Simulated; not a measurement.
# Mn2TeSe (R-3m) in the unnamed code: convergence with scf convergence dr2 threshold

Aim: find how far scf convergence dr2 threshold must go before the results for Mn2TeSe settle, at LDA. This setting moves, with any that are tied to it; all else stays.

Everything below comes from runs of the unnamed code. Logs are shortened: lines on timing, memory, paths and dates and some standing lists are left out, and cuts for length are marked.

## 1. The crystal as given

It takes space group R-3m (No. 166, trigonal). Conventional cell: a = 3.918 Å, b = 3.918 Å, c = 19.437 Å, α = 90.00°, β = 90.00°, γ = 120.00°. Te (site symmetry -3m) has 6 Mn at 2.87 Å as nearest neighbours. Around Se (site symmetry -3m) lie 6 Mn at 2.70 Å. Mn (site symmetry 3m) is surrounded by 3 Se at 2.70 Å and 3 Te at 2.87 Å.

The cell comes from a database or a generator and needn't be the stable form of this composition.

## 2. With scf convergence dr2 threshold 0.01

input.yaml reads:

```yaml
crystal:
  lattice:
    - [1.9590370569, 1.1310505722, 6.4789583383]
    - [-1.9590370569, 1.1310505722, 6.4789583383]
    - [0.0, -2.2621011443, 6.4789583383]
  atoms:
    - { symbol: Te, position: [0.5, 0.5, 0.5] }
    - { symbol: Se, position: [0.0, 0.0, 0.0] }
    - { symbol: Mn, position: [0.742708, 0.742708, 0.742708], spin: 4.0 }
    - { symbol: Mn, position: [0.257292, 0.257292, 0.257292], spin: 4.0 }
hamiltonian:
  xc: lda
  pseudopotentials: { kind: paw, source: jth, xc_functional: pbe }
magnetization:
  spin_polarized: true
kpoints:
  mp_grid: { grid: [7, 7, 7] }
scf:
  occupations: { method: gaussian, width: 0.1 }
  convergence: { dr2_threshold: 0.01 }
output:
  forces: true
  stress: true
  eigenvalues: true
```

Potentials or basis: JTH PAW.

Started as:

```
dft run input.yaml --threads 2 --pin off --max-ram 5632MiB --backend cpu --events-out ev --progress --plain --runs-dir out
```

It took 27 s on 2 threads of Arm Neoverse V2, shared host; peak memory 1.2 GiB.

What came out:

| Property | Result |
| --- | --- |
| Free energy | -14952.6278 eV |
| Pressure | -6.7 GPa |
| Largest force | 0.099 eV/Å |
| Band gap on the k mesh | none (metal or under the smearing width) |
| Net moment | 8.87 μB per cell |
| Absolute moment | 8.88 μB per cell |
| Site moments | Te +0.03; Se +0.10; Mn +4.04 μB |

## 3. With scf convergence dr2 threshold 0.001

Changes to input.yaml since step 2:

```diff
@@ -19,3 +19,3 @@
   occupations: { method: gaussian, width: 0.1 }
-  convergence: { dr2_threshold: 0.01 }
+  convergence: { dr2_threshold: 0.001 }
 output:
```

Potentials or basis: JTH PAW.

Started as:

```
dft run input.yaml --threads 2 --pin off --max-ram 5632MiB --backend cpu --events-out ev --progress --plain --runs-dir out
```

Wall time 26 s (2 threads of Arm Neoverse V2, shared host); peak memory 1.2 GiB.

Results:

- Free energy: -14952.6278 eV
- Pressure: -6.7 GPa
- Largest force: 0.099 eV/Å
- Band gap on the k mesh: none (metal or under the smearing width)
- Net moment: 8.87 μB per cell
- Absolute moment: 8.88 μB per cell
- Site moments: Te +0.03; Se +0.10; Mn +4.04 μB

## 4. With scf convergence dr2 threshold 0.0001

Changes to input.yaml since step 3:

```diff
@@ -19,3 +19,3 @@
   occupations: { method: gaussian, width: 0.1 }
-  convergence: { dr2_threshold: 0.001 }
+  convergence: { dr2_threshold: 0.0001 }
 output:
```

Started as:

```
dft run input.yaml --threads 2 --pin off --max-ram 5632MiB --backend cpu --events-out ev --progress --plain --runs-dir out
```

Run time: 26 s. Hardware: 2 threads of Arm Neoverse V2, shared host; peak memory 1.2 GiB.

Results:

- Free energy: -14952.6278 eV
- Pressure: -6.7 GPa
- Largest force: 0.101 eV/Å
- Band gap on the k mesh: none (metal or under the smearing width)
- Net moment: 8.87 μB per cell
- Absolute moment: 8.87 μB per cell
- Site moments: Te +0.03; Se +0.10; Mn +4.04 μB

## 5. With scf convergence dr2 threshold 1e-05

Changes to input.yaml since step 4:

```diff
@@ -19,3 +19,3 @@
   occupations: { method: gaussian, width: 0.1 }
-  convergence: { dr2_threshold: 0.0001 }
+  convergence: { dr2_threshold: 1.0e-05 }
 output:
```

Started as:

```
dft run input.yaml --threads 2 --pin off --max-ram 5632MiB --backend cpu --events-out ev --progress --plain --runs-dir out
```

Run time: 28 s. Hardware: 2 threads of Arm Neoverse V2, shared host; peak memory 1.2 GiB.

Results:

```yaml
Free_energy: -14952.6278 eV
Pressure: -6.7 GPa
Largest_force: 0.101 eV/Å
Band_gap_on_the_k_mesh: none (metal or under the smearing width)
Net_moment: 8.87 μB per cell
Absolute_moment: 8.87 μB per cell
Site_moments: Te +0.03; Se +0.10; Mn +4.03 μB
```

## 6. With scf convergence dr2 threshold 1e-06

Changes to input.yaml since step 5:

```diff
@@ -19,3 +19,3 @@
   occupations: { method: gaussian, width: 0.1 }
-  convergence: { dr2_threshold: 1.0e-05 }
+  convergence: { dr2_threshold: 1.0e-06 }
 output:
```

Potentials or basis: JTH PAW.

Started as:

```
dft run input.yaml --threads 2 --pin off --max-ram 5632MiB --backend cpu --events-out ev --progress --plain --runs-dir out
```

Wall time 28 s (2 threads of Arm Neoverse V2, shared host); peak memory 1.2 GiB.

The run converged. Its results:

```
Free energy            : -14952.6278 eV
Pressure               : -6.7 GPa
Largest force          : 0.101 eV/Å
Band gap on the k mesh : none (metal or under the smearing width)
Net moment             : 8.87 μB per cell
Absolute moment        : 8.87 μB per cell
Site moments           : Te +0.03; Se +0.10; Mn +4.03 μB
```

## 7. With scf convergence dr2 threshold 1e-07

Changes to input.yaml since step 6:

```diff
@@ -19,3 +19,3 @@
   occupations: { method: gaussian, width: 0.1 }
-  convergence: { dr2_threshold: 1.0e-06 }
+  convergence: { dr2_threshold: 1.0e-07 }
 output:
```

Started as:

```
dft run input.yaml --threads 2 --pin off --max-ram 5632MiB --backend cpu --events-out ev --progress --plain --runs-dir out
```

Wall time 29 s (2 threads of Arm Neoverse V2, shared host); peak memory 1.2 GiB.

Results (log left out):

| Quantity | Value |
| --- | --- |
| Free energy | -14952.6278 eV |
| Pressure | -6.7 GPa |
| Largest force | 0.101 eV/Å |
| Band gap on the k mesh | none (metal or under the smearing width) |
| Net moment | 8.87 μB per cell |
| Absolute moment | 8.87 μB per cell |
| Site moments | Te +0.03; Se +0.10; Mn +4.03 μB |

## 8. With scf convergence dr2 threshold 1e-09

Changes to input.yaml since step 7:

```diff
@@ -19,3 +19,3 @@
   occupations: { method: gaussian, width: 0.1 }
-  convergence: { dr2_threshold: 1.0e-07 }
+  convergence: { dr2_threshold: 1.0e-09 }
 output:
```

Started as:

```
dft run input.yaml --threads 2 --pin off --max-ram 5632MiB --backend cpu --events-out ev --progress --plain --runs-dir out
```

Wall time 31 s (2 threads of Arm Neoverse V2, shared host); peak memory 1.2 GiB.

The run converged. Its results:

| Property | Result |
| --- | --- |
| Free energy | -14952.6278 eV |
| Pressure | -6.7 GPa |
| Largest force | 0.101 eV/Å |
| Band gap on the k mesh | none (metal or under the smearing width) |
| Net moment | 8.87 μB per cell |
| Absolute moment | 8.87 μB per cell |
| Site moments | Te +0.03; Se +0.10; Mn +4.03 μB |

## 9. With scf convergence dr2 threshold 1e-11

Changes to input.yaml since step 8:

```diff
@@ -19,3 +19,3 @@
   occupations: { method: gaussian, width: 0.1 }
-  convergence: { dr2_threshold: 1.0e-09 }
+  convergence: { dr2_threshold: 1.0e-11 }
 output:
```

Potentials or basis: JTH PAW.

Started as:

```
dft run input.yaml --threads 2 --pin off --max-ram 5632MiB --backend cpu --events-out ev --progress --plain --runs-dir out
```

Output:

```text
Warning: the checks of this Te dataset prove no rule for summing its radial tables, as where they were carried onto another mesh than they were made on, and Gregory's rule is taken, under which a leading mesh point left out moves its sums only by what lay on the interval it spanned. That does not make them correct, and they differ from Quantum ESPRESSO's on this file; a re-export a fraction of a mesh step off can move them. hamiltonian.pseudopotentials.radial_quadrature: simpson_from_first_knot sums it by `pw.x`'s rule; on a PAW file no value gives `pw.x`'s numbers. What more to know: hamiltonian.pseudopotentials.radial_quadrature, in the input reference
Warning: the checks of this Se dataset prove no rule for summing its radial tables, as where they were carried onto another mesh than they were made on, and Gregory's rule is taken, under which a leading mesh point left out moves its sums only by what lay on the interval it spanned. That does not make them correct, and they differ from Quantum ESPRESSO's on this file; a re-export a fraction of a mesh step off can move them. hamiltonian.pseudopotentials.radial_quadrature: simpson_from_first_knot sums it by `pw.x`'s rule; on a PAW file no value gives `pw.x`'s numbers. What more to know: hamiltonian.pseudopotentials.radial_quadrature, in the input reference
Warning: the checks of this Mn dataset prove no rule for summing its radial tables, as where they were carried onto another mesh than they were made on, and Gregory's rule is taken, under which a leading mesh point left out moves its sums only by what lay on the interval it spanned. That does not make them correct, and they differ from Quantum ESPRESSO's on this file; a re-export a fraction of a mesh step off can move them. hamiltonian.pseudopotentials.radial_quadrature: simpson_from_first_knot sums it by `pw.x`'s rule; on a PAW file no value gives `pw.x`'s numbers. What more to know: hamiltonian.pseudopotentials.radial_quadrature, in the input reference
Warning: RAYON_NUM_THREADS=2 ignored (pool sized by the plan → 2); use --threads N
basis.fft_grid_basis auto: the FFT boxes are laid along the combinations [[1, 0, -1], [0, 1, -1], [0, 0, 1]] of the cell's own vectors, 3.918, 3.918 and 6.863 Å long. The dense box has 60×60×100 points. Along the cell's own vectors, as sized, it would have 100×100×100, 2.78 times as many. Of the 12 symmetry operations that the crystal satisfies within crystal.symmetry.tolerance (time reversal apart; of a slab, those that keep its plane) the dense box along the cell's own vectors carries 12, and the one as laid loses 8 of those. basis.fft_grid_basis: typed keeps the cell's own vectors: state it where this run's energies or levels are differenced outside the engine with another run's, or held beside a run that keeps those vectors.
Engine: dft, aarch64-unknown-linux-gnu
Pseudopotentials: kind: paw
Pseudopotential: Te, paw, valence charge 6, recommended cutoff 540 eV (normal), Te.paw
Pseudopotential: Se, paw, valence charge 6, recommended cutoff 270 eV (normal), Se.paw
Pseudopotential: Mn, paw, valence charge 15, recommended cutoff 1290 eV (normal), Mn.paw
Functional definition: SPW92
  exchange = slater_x
  correlation = pw_c
Crystal: 4 atoms, lattice volume = 86.135 Å³
Basis set: ecut = 1290 eV, 9097 PW (Γ), FFT grids on a1−a3, a2−a3, a3
Bands: 30, of which v1, the nominal top of the filled ones, is band 21 counted from 1 (20 counted from 0)
Symmetry: 12 space group operations
Space group: R-3m (ITA 166), of the structure as read, at distance tolerance 4.4e-5 Å
Magnetic group: BNS 166.97 (UNI 1327), of the structure as read, at distance tolerance 4.4e-5 Å
k-points: 44 of 343
Non-local potential: Te, projectors of the file, l = 0: 2, l = 1: 2
Non-local potential: Se, projectors of the file, l = 0: 2, l = 1: 2
Non-local potential: Mn, projectors of the file, l = 0: 2, l = 1: 2, l = 2: 2
PAW form: soft (Blöchl's): semilocal exchange-correlation on the pseudo side does not see the compensation charge
PAW frozen core: Mn, regenerated for the run's functional, and the local potential with it (the file was generated under x = pbe(κ = 0.804, μ = 0.2195149727645171), c = pbe(β = 0.06672455060314922))
PAW one-centre angular grid: Te, 110 points (default); XC on 64 Gauss nodes
PAW one-centre angular grid: Se, 110 points (default); XC on 64 Gauss nodes
PAW one-centre angular grid: Mn, 590 points (default); XC on 64 Gauss nodes
Initial density: superposition of atomic densities (chi_scale 0.1, normalization cell, long waves kept (reshape's long-wave potential 0.09 eV rms))
Starting moments: Σ|m| = 8 μB on 2 of 4 sites
Initial wavefunctions: pseudopotential atomic-orbital guess
Functional: x = slater, c = lda
SCF iter   1: F=—  HF=-14952.431965 eV  |F-HF|=—  |Δ(HF+E_count)|=         —  Δρ=4.13e-2 (↑1.46e-2 ↓4.13e-2)  dr2=1.98e0  dr2_m=5.25e-1  M=8.883 μB ∫|m|=8.883 μB  β_m=0.30  ethr=3.10e-3  ⟨swp⟩=10.6  Hψ=17550  notcnv=0
Mixer restart at iter 1: flushing history
[... 14 lines left out ...]
SCF iter  14: F=-14952.627846 eV  HF=-14952.627846 eV  |F-HF|=3.64e-12  |Δ(HF+E_count)|=  3.64e-12  Δρ=3.74e-8 (↑1.94e-8 ↓3.74e-8)  dr2=2.60e-12  dr2_m=2.28e-13  M=8.873 μB ∫|m|=8.874 μB  ethr=1.00e-12  ⟨swp⟩=10.3  Hψ=15730  notcnv=0
SCF 1 converged in 14 iterations: F = -14952.627846 eV  dr2 = 2.60e-12
WARN: an SCF from antiferromagnetic starting moments (0.00, 0.00, -4.00, 4.00 Bohr magnetons, atom by atom) was not made, by what the run has read of turns of its moments that order reads lower: the deck asks for what bars it, or types moments that do (magnetization.spin_polarized, in the input reference, names some of the keys), or the run goes by scf.lower_state_search: light, the default, which as a rule tries one only behind a close that has lost an order of both signs, or on which an open d or half-filled 4f shell of a PAW file has lost a moment that was set nearer to Hund's than to what is left; or, under a Hubbard U, one that names an f shell that the input leaves bare beside given moments, or a larger moment for a shell of low spin that is given one. standard, with a start from the atoms, tries one behind each close (in a relaxation, ahead of its steps or at their end). To set out from that order, type those moments (crystal.atoms[].spin; where shells were raised to Hund's moment, beside crystal.symmetry.detect: false) under scf.lower_state_search: light. The bands of the close that named these starting moments, or of the one ahead of a search that led to it (under cold or Methfessel-Paxton smearing those of the Gaussian ahead of it) read a cost of -81.26 meV for the turn to them, carried on from a small turn (-81.26 by the pairs of d shells alone)
SCF converged after 14 iterations
Magnetization: 8.8731 μB (25.4366 up, 16.5634 down)
Absolute magnetization: 8.8744 μB (∫|ρ↑−ρ↓|, with the PAW one-centre terms)
Spin contamination: 0.1123 ħ² per cell (⟨S²⟩ above its minimum at these occupations)
Per-site moments (μB) at R_I (Å): [(0.03400690577939764, 1.1826519376541262), (0.10324632481462037, 1.1146359881679715), (4.034949889012341, 1.1146359881679715), (4.034949889012341, 1.1146359881679715)]
Free energy (F): -14952.627846 eV
Harris-Foulkes:  -14952.627846 eV  (|F-HF|=3.64e-12)
Internal energy: -14952.616434 eV  (E = F + TS)
E sigma→0 (E₀):  -14952.622140 eV
Entropy (-TS):   -0.011412 eV (-2.853 meV/atom)
Fermi energy:    9.855004 eV
--- Per-component energies (eV) ---
  E_band       = -599.465252
  E_kinetic    = 846.029197
  E_local      = -4427.177588  (includes V_loc(G=0)·N_el)
  E_nonlocal   = -332.780481
  E_hartree    = 1837.846728
  E_xc         = -478.177994
  E_vxc        = -440.156208  (∫ρ·V_xc dr)
  E_paw        = -8814.601564  (= ΣΔE_a)
  E_vpaw       = 78.926354  (= ΣTr[D̂ρ^β])
  E_aug_tail   = 0.000090  (compensation charges beyond the density's cutoff)
  E_ewald      = -3584.521844
  E_core_change = 0.767021  (= ΣΔE_core)
  E_smearing   = -0.011412  (= −TS)
  E_closure    = 0.000000  (closes the sum)
  Σ components = -14952.627846   (vs F -14952.627846, Δ=0.00e0)
--- Forces (eV/Å), atoms counted from 1 ---
  atom   1  Te     0.00000000     0.00000000     0.00000000
  atom   2  Se     0.00000000     0.00000000     0.00000000
  atom   3  Mn    -0.00000000    -0.00000000    -0.10122782
  atom   4  Mn     0.00000000     0.00000000     0.10122782
  max |Σ_I F_I| component: 1.39e-17 eV/Å
--- Stress (GPa, compression-positive) ---
       -6.638574       0.000000      -0.000000
        0.000000      -6.638574      -0.000000
       -0.000000      -0.000000      -6.718137
  P = ⅓ Tr σ = -6.6651 GPa (-66.651 kbar)
--- Band table (eV; the first three rows and the last of 88) ---
  k-point 0 ↑: bands = ["-71.1388", "-71.1386", "-40.2500", "-40.2479", "-40.2479", "-40.2472", "-40.2472", "-40.2457", "-4.4301", "-2.3807", "3.1255", "5.4185", "5.4185", "6.7114", "6.7114", "6.7284", "6.7658", "6.7658", "7.1243", "7.1243", "7.2867", "8.6839", "8.7721", "8.7721", "10.7036", "10.7036", "10.9275", "12.9991", "14.4724", "14.4724"]
  k-point 1 ↑: bands = ["-71.1388", "-71.1386", "-40.2498", "-40.2485", "-40.2481", "-40.2477", "-40.2474", "-40.2458", "-4.2960", "-2.2746", "3.3907", "5.2672", "5.4484", "6.2400", "6.5338", "6.5825", "6.7327", "6.8081", "7.1139", "7.1159", "7.2890", "8.0135", "8.7970", "8.9926", "9.2803", "10.2569", "12.1819", "13.4920", "14.8235", "15.2795"]
  k-point 2 ↑: bands = ["-71.1387", "-71.1386", "-40.2498", "-40.2495", "-40.2484", "-40.2484", "-40.2476", "-40.2462", "-3.9735", "-1.9825", "4.0145", "4.7261", "5.2320", "5.4985", "6.0329", "6.3115", "6.7352", "6.9687", "7.1061", "7.1134", "7.3458", "7.6107", "7.8117", "8.7487", "9.3470", "9.5685", "12.3931", "13.7039", "14.7519", "15.6751"]
  k-point 43 ↓: bands = ["-66.9620", "-66.9618", "-36.1846", "-36.1817", "-36.1803", "-36.1802", "-36.1798", "-36.1793", "-3.9565", "-2.3586", "5.3826", "5.7095", "6.9822", "7.0076", "7.6478", "8.1581", "9.8173", "10.1476", "10.2558", "10.3722", "10.5361", "10.7852", "10.9475", "11.0572", "11.5327", "12.4071", "14.2326", "15.1272", "15.7930", "16.5394"]
```

Wall time 33 s (2 threads of Arm Neoverse V2, shared host); peak memory 1.2 GiB.

Results:

- Free energy: -14952.6278 eV
- Pressure: -6.7 GPa
- Largest force: 0.101 eV/Å
- Band gap on the k mesh: none (metal or under the smearing width)
- Net moment: 8.87 μB per cell
- Absolute moment: 8.87 μB per cell
- Site moments: Te +0.03; Se +0.10; Mn +4.03 μB

## 10. The series at a glance

```csv
scf convergence dr2 threshold,"energy less the tightest run, at zero smearing (meV/atom)",largest force (eV/Å),SCF cycles,CPU time (s),peak memory (GiB)
0.01,0.01,0.099,7,52,1.2
0.001,0.01,0.099,7,50,1.2
0.0001,0.00,0.101,8,51,1.2
1e-05,0.00,0.101,9,54,1.2
1e-06,0.00,0.101,9,54,1.2
1e-07,0.00,0.101,11,56,1.2
1e-09,0.00,0.101,12,60,1.2
1e-11,0.00,0.101,14,64,1.2
```

Against the tightest run, the energy stays within 1 meV/atom from 0.01 on; the largest force stays within 0.005 eV/Å from 0.01 on. The tightest run that finished is the yardstick and may itself not be fully converged.

Caveats: the magnetic or orbital state may not be the lowest; semilocal functionals often make such compounds metallic where correlation or magnetic order opens a gap, which also shifts bond lengths; only a ferromagnetic start was run, and an antiferromagnetic order may lie lower in energy.
